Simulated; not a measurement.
# An interface of PIr2 on CdF2, part 3 of 3

This session takes CdF2 and sets out to strain PIr2 to the base's plane, then build the interface, and read its line-up and energy.

DFT PBE+D3(BJ), scalar-relativistic, plane waves, PAW. The steps go on from the part before.

## (9) The interface relaxed

The input, input.yaml:

```yaml
crystal:
  lattice:
    - [3.849829962, 0.0, 0.0]
    - [-1.924914981, 3.3340505473, 0.0]
    - [11.5540049819, 6.6707078865, 19.2721513564]
  atoms:
    - { symbol: F, position: [0.8961827441, 0.948091372, 0.0259441715] }
    - { symbol: Cd, position: [0.3996812311, 0.1998406156, 0.0667202756] }
    - { symbol: F, position: [0.9031797181, 0.4515898591, 0.1074963797] }
    - { symbol: F, position: [0.9101766922, 0.9550883461, 0.189048588] }
    - { symbol: Cd, position: [0.4136751792, 0.2068375896, 0.2298246921] }
    - { symbol: F, position: [0.9171736662, 0.4585868331, 0.2706007962] }
    - { symbol: F, position: [0.9241706403, 0.9620853201, 0.3521530044] }
    - { symbol: Cd, position: [0.4276691273, 0.2138345637, 0.3929291086] }
    - { symbol: F, position: [0.9311676143, 0.4655838072, 0.4337052127] }
    - { symbol: Ir, position: [0.9323690473, 0.9661845237, 0.5167417923] }
    - { symbol: P, position: [0.4276691273, 0.2138345637, 0.5595957752] }
    - { symbol: Ir, position: [0.9229692073, 0.4614846036, 0.6024497582] }
    - { symbol: Ir, position: [0.9183750992, 0.9591875496, 0.6869707091] }
    - { symbol: P, position: [0.4136751792, 0.2068375896, 0.7298246921] }
    - { symbol: Ir, position: [0.9089752592, 0.4544876296, 0.7726786751] }
    - { symbol: Ir, position: [0.9043811511, 0.9521905756, 0.857199626] }
    - { symbol: P, position: [0.3996812311, 0.1998406156, 0.900053609] }
    - { symbol: Ir, position: [0.8949813111, 0.4474906555, 0.9429075919] }
basis:
  ecutwfc: 420
kpoints:
  mp_grid: { grid: [9, 9, 2] }
hamiltonian:
  xc: pbe
  dispersion: d3bj
scf:
  occupations: { method: gaussian, width: 0.1 }
output:
  forces: true
  stress: true
  eigenvalues: true
  populations: true
  write_density: true
  write_potential: true
  elf: true
  volumetric_format: npy
relax:
  adjacent_minimum: "off"
  f_tol: 0.02
  max_steps: 70
  cell: { fix: [a, b, gamma], stress_tol: 0.15 }
```

Started as:

```sh
> dft run input.yaml --threads 2 --pin off --max-ram 6144MiB --backend cpu --events-out ev --progress --plain --runs-dir out
```

Output:

```text
Warning: RAYON_NUM_THREADS=2 ignored (pool sized by the plan → 2); use --threads N
Engine: dft, x86_64-unknown-linux-gnu
Pseudopotentials: kind: paw
Pseudopotential: F, paw, valence charge 7, recommended cutoff 420 eV (normal), F.paw
Pseudopotential: Cd, paw, valence charge 20, recommended cutoff 420 eV (normal), Cd.paw
Pseudopotential: Ir, paw, valence charge 17, recommended cutoff 420 eV (normal), Ir.paw
Pseudopotential: P, paw, valence charge 5, recommended cutoff 420 eV (normal), P.paw
Functional definition: PBE
  parameter kappa = 0.804
  parameter beta = 0.06672455060314922
  exchange = pbe_x(kappa = kappa, mu = beta*pi^2/3)
  correlation = pbe_c(beta = beta)
Crystal: 18 atoms, lattice volume = 247.368 Å³
Basis set: ecut = 420 eV, 4889 PW (Γ), exchange–correlation on 54×54×320 points (8 copies of the dense FFT grid, shifted against one another)
Bands: 132, of which v1, the nominal top of the filled ones, is band 110 counted from 1 (109 counted from 0)
Symmetry: 4 space group operations
Space group: C2/m (ITA 12), of the structure as read, at distance tolerance 6.3e-5 Å
k-points: 50 of 162
Non-local potential: F, projectors of the file, l = 0: 2, l = 1: 2, l = 2: 1
Non-local potential: Cd, projectors of the file, l = 0: 3, l = 1: 2, l = 2: 2, l = 3: 1
Non-local potential: Ir, projectors of the file, l = 0: 3, l = 1: 2, l = 2: 2, l = 3: 1
Non-local potential: P, projectors of the file, l = 0: 2, l = 1: 2, l = 2: 2
PAW form: soft (Blöchl's): semilocal exchange-correlation on the pseudo side does not see the compensation charge
PAW one-centre angular grid: F, 110 points (default); XC on 64 Gauss nodes
PAW one-centre angular grid: Cd, 590 points (default); XC on 64 Gauss nodes
PAW one-centre angular grid: Ir, 590 points (default); XC on 64 Gauss nodes
PAW one-centre angular grid: P, 110 points (default); XC on 64 Gauss nodes
Initial density: superposition of atomic densities (neutral atoms: chi_scale 0, normalization atom), corrected by the library's trained network
Initial wavefunctions: pseudopotential atomic-orbital guess
Functional: x = pbe(κ = 0.804, μ = 0.2195149727645171), c = pbe(β = 0.06672455060314922)
SCF iter   1: F=—  HF=-103500.389903 eV  |F-HF|=—  |Δ(HF+E_count)|=         —  Δρ=8.20e-3  dr2=7.48e-1  ethr=1.77e-3  ⟨swp⟩=6.5  Hψ=25446  notcnv=0  defer=148
preconditioner: auto → LDOS  [metal: Δε(μ)=0.079 eV  Ē_g=11.221 eV  σ=0.100 eV  W_gap=0.39  n_scr=82 (ndim 8)  ℏωp=28.6 eV  f_vac=0.063  D(μ)=2.84/eV (n_scr^D=8)  β→1.0]
SCF iter   2: F=—  HF=-103500.471925 eV  |F-HF|=—  |Δ(HF+E_count)|=   8.20e-2  Δρ=1.07e-2  dr2=2.02e0  ethr=3.42e-4  ⟨swp⟩=2.0  Hψ=8909  notcnv=0  defer=677  recentre
SCF iter   3: F=—  HF=-103500.349964 eV  |F-HF|=—  |Δ(HF+E_count)|=   1.22e-1  Δρ=3.64e-3  dr2=1.41e-1  ethr=3.42e-4  ⟨swp⟩=2.1  Hψ=8962  notcnv=0  defer=506
SCF iter   4: F=—  HF=-103500.341732 eV  |F-HF|=—  |Δ(HF+E_count)|=   8.23e-3  Δρ=6.02e-4  dr2=1.12e-3  ethr=6.42e-5  ⟨swp⟩=1.4  Hψ=7274  notcnv=0  defer=288
SCF iter   5: F=—  HF=-103500.341561 eV  |F-HF|=—  |Δ(HF+E_count)|=   1.71e-4  Δρ=1.78e-4  dr2=1.31e-4  ethr=5.13e-7  ⟨swp⟩=2.5  Hψ=9616  notcnv=0  defer=292
SCF iter   6: F=—  HF=-103500.341553 eV  |F-HF|=—  |Δ(HF+E_count)|=   7.50e-6  Δρ=6.74e-5  dr2=1.90e-5  ethr=5.99e-8  ⟨swp⟩=2.0  Hψ=9280  notcnv=0  defer=292
SCF iter   7: F=—  HF=-103500.341736 eV  |F-HF|=—  |Δ(HF+E_count)|=   1.83e-4  Δρ=2.82e-5  dr2=1.54e-6  ethr=8.67e-9  ⟨swp⟩=2.0  Hψ=9718  notcnv=0  defer=347
SCF iter   8: F=—  HF=-103500.341737 eV  |F-HF|=—  |Δ(HF+E_count)|=   4.65e-7  Δρ=1.26e-5  dr2=3.30e-7  ethr=7.03e-10  ⟨swp⟩=2.5  Hψ=9510  notcnv=0  defer=347
SCF iter   9: F=-103500.341737 eV  HF=-103500.341737 eV  |F-HF|=3.01e-8  |Δ(HF+E_count)|=   5.49e-8  Δρ=5.92e-6  dr2=6.93e-8  ethr=4.57e-11  ⟨swp⟩=16.5  Hψ=51495  notcnv=0
SCF 1 converged in 9 iterations: F = -103500.341737 eV  dr2 = 6.93e-8
relax step   1: F+E_penalty+E_count = -103500.34173699 eV  Δ(F+E_penalty+E_count) = +0.000e0 eV  max|allowed force component| = 5.579e0 eV/Å  Δτ_max = 0.0000 Å  P = +6.116 GPa  Ω = 247.368 Å³  fix = [a, b, gamma]  reactions: a +2.308, b +1.519 GPa; gamma -0.456 GPa/rad  (9 SCF iters, dr2 threshold 1.00e-7 eV, accepted)
[... from here on, the SCF cycles and remarks between the steps are left out ...]
relax step   2: F+E_penalty+E_count = -103502.12747096 eV  Δ(F+E_penalty+E_count) = -1.786e0 eV  max|allowed force component| = 8.139e-1 eV/Å  Δτ_max = 0.1917 Å  P = +3.169 GPa  Ω = 252.477 Å³  energy of the carried Pulay correction = -1.103e-2 eV  fix = [a, b, gamma]  reactions: a +3.063, b +2.038 GPa; gamma -0.591 GPa/rad  (8 SCF iters, dr2 threshold 1.80e-6 eV, accepted)
relax step   3: F+E_penalty+E_count = -103502.29837944 eV  Δ(F+E_penalty+E_count) = -1.709e-1 eV  max|allowed force component| = 8.123e-1 eV/Å  Δτ_max = 0.1879 Å  P = -1.755 GPa  Ω = 261.734 Å³  energy of the carried Pulay correction = -3.045e-2 eV  fix = [a, b, gamma]  reactions: a -2.054, b -1.370 GPa; gamma +0.395 GPa/rad  (8 SCF iters, dr2 threshold 1.80e-6 eV, accepted)
relax step   4: F+E_penalty+E_count = -103502.41316744 eV  Δ(F+E_penalty+E_count) = -1.148e-1 eV  max|allowed force component| = 2.441e-1 eV/Å  Δτ_max = 0.0667 Å  P = -0.312 GPa  Ω = 259.049 Å³  energy of the carried Pulay correction = -2.489e-2 eV  fix = [a, b, gamma]  reactions: a -0.473, b -0.316 GPa; gamma +0.091 GPa/rad  (7 SCF iters, dr2 threshold 1.80e-6 eV, accepted)
relax step   5: F+E_penalty+E_count = -103502.42288177 eV  Δ(F+E_penalty+E_count) = -9.714e-3 eV  max|allowed force component| = 6.772e-2 eV/Å  Δτ_max = 0.0342 Å  P = +0.041 GPa  Ω = 259.757 Å³  energy of the carried Pulay correction = -2.636e-2 eV  fix = [a, b, gamma]  reactions: a -0.000, b +0.001 GPa; gamma +0.001 GPa/rad  (7 SCF iters, dr2 threshold 1.80e-6 eV, accepted)
relax step   6: F+E_penalty+E_count = -103502.42331721 eV  Δ(F+E_penalty+E_count) = -4.354e-4 eV  max|allowed force component| = 1.446e-2 eV/Å  Δτ_max = 0.0050 Å  P = -0.080 GPa  Ω = 259.759 Å³  energy of the carried Pulay correction = -2.637e-2 eV  fix = [a, b, gamma]  reactions: a -0.153, b -0.100 GPa; gamma +0.031 GPa/rad  (6 SCF iters, dr2 threshold 2.87e-7 eV, accepted)
relax step   7: F+E_penalty+E_count = -103502.46828004 eV  Δ(F+E_penalty+E_count) = -4.496e-2 eV  max|allowed force component| = 1.492e-2 eV/Å  Δτ_max = 0.0000 Å  P = +0.205 GPa  Ω = 259.759 Å³  fix = [a, b, gamma]  reactions: a +0.023, b +0.017 GPa; gamma -0.004 GPa/rad  stress off target by 5.74e-1 GPa on what of the cell is left free  SCF on the basis re-selected at this cell (its energy is not comparable with the rows above)  (7 SCF iters)
relax step   8: F+E_penalty+E_count = -103502.46815655 eV  Δ(F+E_penalty+E_count) = +1.235e-4 eV  max|allowed force component| = 1.469e-2 eV/Å  Δτ_max = 0.0075 Å  P = -0.217 GPa  Ω = 260.699 Å³  energy of the carried Pulay correction = -2.015e-3 eV  fix = [a, b, gamma]  reactions: a -0.421, b -0.279 GPa; gamma +0.082 GPa/rad  (7 SCF iters, dr2 threshold 8.24e-7 eV, accepted)
relax step   9: F+E_penalty+E_count = -103502.47018747 eV  Δ(F+E_penalty+E_count) = -2.031e-3 eV  max|allowed force component| = 1.475e-2 eV/Å  Δτ_max = 0.0000 Å  P = -0.214 GPa  Ω = 260.699 Å³  fix = [a, b, gamma]  reactions: a -0.425, b -0.281 GPa; gamma +0.083 GPa/rad  stress off target by 6.42e-2 GPa on what of the cell is left free  SCF on the basis re-selected at this cell (its energy is not comparable with the rows above)  (6 SCF iters)
basis re-selected at this cell: Δ(F+E_penalty+E_count) = -2.031e-3 eV, ΔP = +0.003 GPa vs the last step (what re-selecting the basis moved, of the pressure what is left beyond the Pulay correction that the steps carried, after the strain that the cell walked since its last selection, with what the two solves' SCF thresholds leave and, on support functions, any second-order correction that the steps lacked; it is no measure of the basis error at this ecutwfc). This SCF's stress stands 6.42e-2 GPa from its target on what of the cell is left free (relax.cell.stress_tol is 1.50e-1 GPa) and its largest allowed force component is 1.48e-2 eV/Å (relax.f_tol is 2.00e-2 eV/Å): within both
SCF converged after 6 iterations
Free energy (F): -103502.470187 eV
Harris-Foulkes:  -103502.470187 eV  (|F-HF|=1.31e-10)
Internal energy: -103502.454981 eV  (E = F + TS)
E sigma→0 (E₀):  -103502.462584 eV
Entropy (-TS):   -0.015207 eV (-0.845 meV/atom)
Fermi energy:    14.037283 eV
--- Per-component energies (eV) ---
  E_band       = -2514.834268
  E_kinetic    = 6740.699273
  E_local      = -23710.337540  (includes V_loc(G=0)·N_el)
  E_nonlocal   = 1085.717915
  E_hartree    = 10044.063960
  E_xc         = -2806.864370
  E_vxc        = -3268.733120  (∫ρ·V_xc dr)
  E_paw        = -70513.558907  (= ΣΔE_a)
  E_vpaw       = -3450.321499  (= ΣTr[D̂ρ^β])
  E_aug_tail   = 0.012744  (compensation charges beyond the density's cutoff)
  E_ewald      = -24335.468547
  E_disp       = -6.719509  (pairwise vdW)
  E_smearing   = -0.015207  (= −TS)
  E_closure    = 0.000000  (closes the sum)
  Σ components = -103502.470187   (vs F -103502.470187, Δ=0.00e0)
--- Forces (eV/Å), atoms counted from 1 ---
  atom   1  F      0.00022782     0.00013153     0.00257609
  atom   2  Cd     0.00045796     0.00026440    -0.00855224
  atom   3  F      0.00029039     0.00016766    -0.00243798
  atom   4  F     -0.00007672    -0.00004429     0.00519383
  atom   5  Cd     0.00000000     0.00000000    -0.00000000
  atom   6  F      0.00007672     0.00004429    -0.00519383
  atom   7  F     -0.00029039    -0.00016766     0.00243798
  atom   8  Cd    -0.00045796    -0.00026440     0.00855224
  atom   9  F     -0.00022782    -0.00013153    -0.00257609
  atom  10  Ir     0.00007537     0.00004351     0.00619289
  atom  11  P      0.00046374     0.00026774     0.00557813
  atom  12  Ir     0.00074712     0.00043135    -0.01232308
  atom  13  Ir    -0.00012149    -0.00007014     0.01475339
  atom  14  P     -0.00000000     0.00000000     0.00000000
  atom  15  Ir     0.00012149     0.00007014    -0.01475339
  atom  16  Ir    -0.00074712    -0.00043135     0.01232308
  atom  17  P     -0.00046374    -0.00026774    -0.00557813
  atom  18  Ir    -0.00007537    -0.00004351    -0.00619289
  max |Σ_I F_I| component: 3.47e-18 eV/Å
--- Stress (GPa, compression-positive) ---
       -0.353777      -0.001448       0.003675
       -0.001448      -0.352105       0.002122
        0.003675       0.002122       0.063912
  P = ⅓ Tr σ = -0.2140 GPa (-2.140 kbar)
--- Band table (eV; the first three rows and the last of 50) ---
  k-point 0: bands = ["-87.3964", "-87.3964", "-87.1585", "-78.4141", "-78.4046", "-78.3852", "-78.3702", "-77.8049", "-77.8049", "-48.5379", "-48.5379", "-48.4699", "-48.4699", "-48.4699", "-48.4699", "-48.2649", "-48.2649", "-48.2609", "-35.4791", "-35.4790", "-35.4687", "-35.4384", "-35.4384", "-35.3773", "-35.3336", "-35.3335", "-35.2797", "-35.2484", "-35.2484", "-35.2156", "-34.8627", "-34.8626", "-34.8624", "-34.8623", "-34.5698", "-34.5697", "-9.2984", "-9.1131", "-8.8902", "-8.6404", "-8.4733", "-8.3766", "-0.4107", "0.3210", "0.8150", "5.7471", "5.7473", "5.8051", "5.8312", "5.8314", "5.9625", "6.0048", "6.0049", "6.1362", "6.3856", "6.3856", "6.6200", "6.6202", "6.6454", "6.6490", "6.6490", "6.8209", "6.8306", "6.8417", "6.8419", "6.8442", "6.8442", "7.2756", "7.2756", "8.1150", "8.1150", "8.7622", "8.9039", "8.9041", "9.3662", "9.4416", "9.6659", "9.6663", "9.7681", "9.7690", "10.0424", "10.0649", "10.0649", "10.2568", "10.2574", "10.3906", "10.4672", "10.7229", "10.7230", "10.7459", "10.7462", "10.8277", "10.8278", "11.3588", "11.3591", "11.3909", "11.7252", "12.0484", "12.0492", "12.3550", "12.4327", "12.4331", "12.6972", "12.9773", "12.9775", "13.0105", "13.6610", "13.6620", "14.9233", "14.9262", "14.9269", "15.0143", "15.1946", "16.4362", "16.8681", "17.1801", "17.5690", "18.3365", "18.3365", "18.7332", "18.7333", "18.7706", "18.7707", "18.9316", "19.1046", "19.6943", "19.7883", "19.7893", "20.2954", "21.1416", "21.1427", "21.8412"]
[... 3 lines left out ...]
--- Relaxed structure (7 steps of the walk, 7 accepted, 2 SCFs on fresh bases) ---
  F+E_penalty+E_count = -103502.47018747 eV   max|allowed force component| = 1.475e-2 eV/Å   (the final SCF, on the basis selected at the relaxed cell)
  cell:  # Å, volume = 260.6995 Å³
    - [3.8498299350416723, -1.5543157301912883e-8, 0.00045544299764155955]
    - [-1.9249149809816057, 3.3340505473106203, -5.773776065537043e-12]
    - [11.556284810180184, 6.67202414602469, 20.3125951222011]
  atoms:
    - { symbol: F, position: [0.8569380101150659, 0.9284690050686442, 0.03583144976704697] }
    - { symbol: Cd, position: [0.36482725360708335, 0.1824136268146528, 0.07549706811380086] }
    - { symbol: F, position: [0.8755385183719973, 0.43776925919710963, 0.11444757937027153] }
    - { symbol: F, position: [0.9029776949880878, 0.9514888475051546, 0.19086480139423245] }
    - { symbol: Cd, position: [0.41367517919999997, 0.20683758961111104, 0.22982469209444448] }
    - { symbol: F, position: [0.9243726634119116, 0.4621863317170669, 0.26878458279465645] }
    - { symbol: F, position: [0.9518118400280022, 0.9759059200251116, 0.3452018048186174] }
    - { symbol: Cd, position: [0.4625231047929168, 0.2312615524075694, 0.384152316075088] }
    - { symbol: F, position: [0.9704123482849343, 0.4852061741535786, 0.42381793442184196] }
    - { symbol: Ir, position: [0.8763044461138998, 0.9381522230680603, 0.5309822879774365] }
    - { symbol: P, position: [0.3908511916784101, 0.19542559585031616, 0.5689959663768172] }
    - { symbol: Ir, position: [0.8970621937377175, 0.4485310968799694, 0.6090779173661065] }
    - { symbol: Ir, position: [0.911694526209712, 0.9558472631159667, 0.6886860368119734] }
    - { symbol: P, position: [0.41367517920000063, 0.20683758961111098, 0.7298246920944444] }
    - { symbol: Ir, position: [0.9156558321902875, 0.45782791610625484, 0.7709633473769155] }
    - { symbol: Ir, position: [0.9302881646622843, 0.965144082342253, 0.8505714668227823] }
    - { symbol: P, position: [0.4364991667215894, 0.21824958337190603, 0.8906534178120719] }
    - { symbol: Ir, position: [0.9510459122860997, 0.4755229561541605, 0.9286670962114525] }
--- Löwdin populations: 18 sites ---
  site symbol       q [e]
     0      F      7.6720
     1     Cd     18.5287
     2      F      7.7050
     3      F      7.7093
     4     Cd     18.4550
     5      F      7.7093
     6      F      7.7050
     7     Cd     18.5287
     8      F      7.6720
     9     Ir     16.8570
    10      P      4.8959
    11     Ir     16.7534
    12     Ir     16.7529
    13      P      4.9028
    14     Ir     16.7529
    15     Ir     16.7534
    16      P      4.8959
    17     Ir     16.8570
  spilling = 0.008647 (of n_electrons = 219.000000)
```

Wall time 5 min (2 threads of Intel Xeon 6975P-C (Granite Rapids), shared host); peak memory 1.6 GiB.

Step by step:

| step | E - E(step 1) (eV/cell) | largest force component (eV/Å) | pressure (GPa) | volume (Å³) |
| --- | --- | --- | --- | --- |
| 1 | 0.0000 | 5.5788 | 6.12 | 247.37 |
| 2 | -1.7857 | 0.8139 | 3.17 | 252.48 |
| 3 | -1.9566 | 0.8123 | -1.76 | 261.73 |
| 4 | -2.0714 | 0.2441 | -0.31 | 259.05 |
| 5 | -2.0811 | 0.0677 | 0.04 | 259.76 |
| 6 | -2.0816 | 0.0145 | -0.08 | 259.76 |
| 7 | -2.1265 | 0.0149 | 0.20 | 259.76 |
| 8 | -2.1264 | 0.0147 | -0.22 | 260.70 |
| 9 | -2.1285 | 0.0148 | -0.21 | 260.70 |

Step 1 is the start. Steps 7, 9 each repeat the geometry before them on a plane-wave basis chosen anew, so the energy can jump there without any move.

|  | before | after | change |
| --- | --- | --- | --- |
| a (Å) | 3.850 | 3.850 | 0.0 % |
| b (Å) | 3.850 | 3.850 | 0.0 % |
| c (Å) | 23.439 | 24.304 | +3.7 % |
| β (°) | 60.47 | 61.60 | +1.9 % |
| volume (Å³/atom) | 13.74 | 14.48 | +5.4 % |
| shortest distance (Å) | 2.358 | 2.343 | -0.6 % |
| space group (0.01 Å) | P-3m1 | P-3m1 | same |

Plane-averaged electrostatic potential energy of an electron across the stack, counted from the Fermi level:

z (Å), V (eV) and a bar:
```
     0.00       3.48 ##############################
     0.45      -0.86 #######################
     0.90      -5.21 #################
     1.13      -5.36 #################
     1.58      -4.33 ##################
     2.03      -5.58 ################
     2.48      -2.40 #####################
     2.93       2.98 #############################
     3.39       1.75 ###########################
     3.61      -1.02 #######################
     4.06      -5.33 #################
     4.51      -4.53 ##################
     4.96      -5.12 #################
     5.42      -4.46 ##################
     5.64      -2.06 ######################
     6.09       3.20 ##############################
     6.54       1.44 ###########################
     7.00      -3.97 ###################
     7.45      -5.36 #################
     7.90      -4.35 ##################
     8.12      -5.11 #################
     8.58      -4.28 ##################
     9.03       0.83 ##########################
     9.48       3.39 ##############################
     9.93       0.19 #########################
    10.16      -3.71 ###################
    10.61     -11.44 #######
    11.06     -15.92 #
    11.51     -16.13 
    11.96     -16.20 
    12.19     -14.95 ##
    12.64     -10.65 #########
    13.09      -5.42 #################
    13.54      -8.27 ############
    13.99     -13.17 #####
    14.44     -15.80 #
    14.67     -15.46 #
    15.12     -15.80 #
    15.57     -13.83 ####
    16.02      -9.35 ###########
    16.47      -5.17 #################
    16.70      -6.68 ###############
    17.15     -12.24 ######
    17.60     -15.88 #
    18.05     -16.07 
    18.51     -16.33 
    18.96     -12.46 ######
    19.18      -9.36 ###########
    19.63      -1.10 #######################
    20.09       3.16 ##############################
```

Per atom:

```csv
atom,Löwdin electrons
F1,7.67
Cd2,18.53
F3,7.71
F4,7.71
Cd5,18.46
F6,7.71
F7,7.71
Cd8,18.53
F9,7.67
Ir10,16.86
P11,4.90
Ir12,16.75
Ir13,16.75
P14,4.90
Ir15,16.75
Ir16,16.75
P17,4.90
Ir18,16.86
```

The Löwdin counts miss 1.89 of the 219 electrons, which the atomic orbitals do not span, so they are no charges.

Density in a lattice plane of the grid's cell (edges 3.85 and 24.30 Å, at 0.897 of the third edge), which holds F and Ir.

Ten even steps from '0' (0.07 e/Å³) to '9' (9.73 e/Å³):
```
004600
001100
910006
002300
003500
810006
000000
006810
500003
200001
001200
000000
900004
000100
001300
900003
000000
002600
400001
000000
```
Columns run along the first of these edges and rows up along the second, over one cell in 6 and 20 even steps from the bottom left corner. Atoms in the plane (fractional): F at (0.44, 0.11), F at (0.95, 0.19), F at (0.46, 0.27), Ir at (0.94, 0.53), Ir at (0.45, 0.61), Ir at (0.96, 0.69), Ir at (0.46, 0.77), Ir at (0.97, 0.85).

ELF in the same plane.

Ten even steps from ' ' (0.04) to '@' (0.82):
```
::::####==::
::--==++--::
++++------##
::--==**::--
::--**##----
**==------##
------------
::::##**==::
##--------**
##::....::++
  ..@@@@==  
    **%%..  
##**    ..@@
..  ##%%::  
  ..@@@@==  
%%**    ::@@
--  ==++  ::
  ..@@@@**  
@@++    ..@@
%%..  ..  **
```
Columns run along the first of these edges and rows up along the second, over one cell in 6 and 20 even steps from the bottom left corner. Atoms in the plane (fractional): F at (0.44, 0.11), F at (0.95, 0.19), F at (0.46, 0.27), Ir at (0.94, 0.53), Ir at (0.45, 0.61), Ir at (0.96, 0.69), Ir at (0.46, 0.77), Ir at (0.97, 0.85).

Both are smooth fields of the valence electrons: close to the nuclei they are not physical.

Outside the cores ELF peaks at 0.83 in the shell around F, 0.6 Å from F; 0.80 on the P–Ir line, 0.8 Å from P; 0.79 beside P, off the lines to its neighbours, 0.8 Å from P.

The plane's vectors are held, so a pressure remains.

## (10) What the interface gives

```csv
quantity,value
distance across the interface (one of the two),2.18 Å
slope of the mean potential in base and film,"0.000, 0.000 eV/Å"
"excess energy, both interfaces",4.67 J/m²
```

## (11) What came out

The summary covers parts 1 to 3.

| quantity | value |
| --- | --- |
| strain of the film in the plane (xx, yy) | -1.7 %, -1.7 % |
| strain energy of the film | 3 meV/atom |
| excess energy, both interfaces | 4.67 J/m² |

One of the two crystals has no gap at this level and strain. Against the base's bulk and the strained film's bulk the cell costs 4.67 J/m² for its two interfaces. Spin-orbit coupling is left out, which matters for the bands of Ir. Spin polarisation is off in the runs that give these values; a magnetic solution could lie lower.
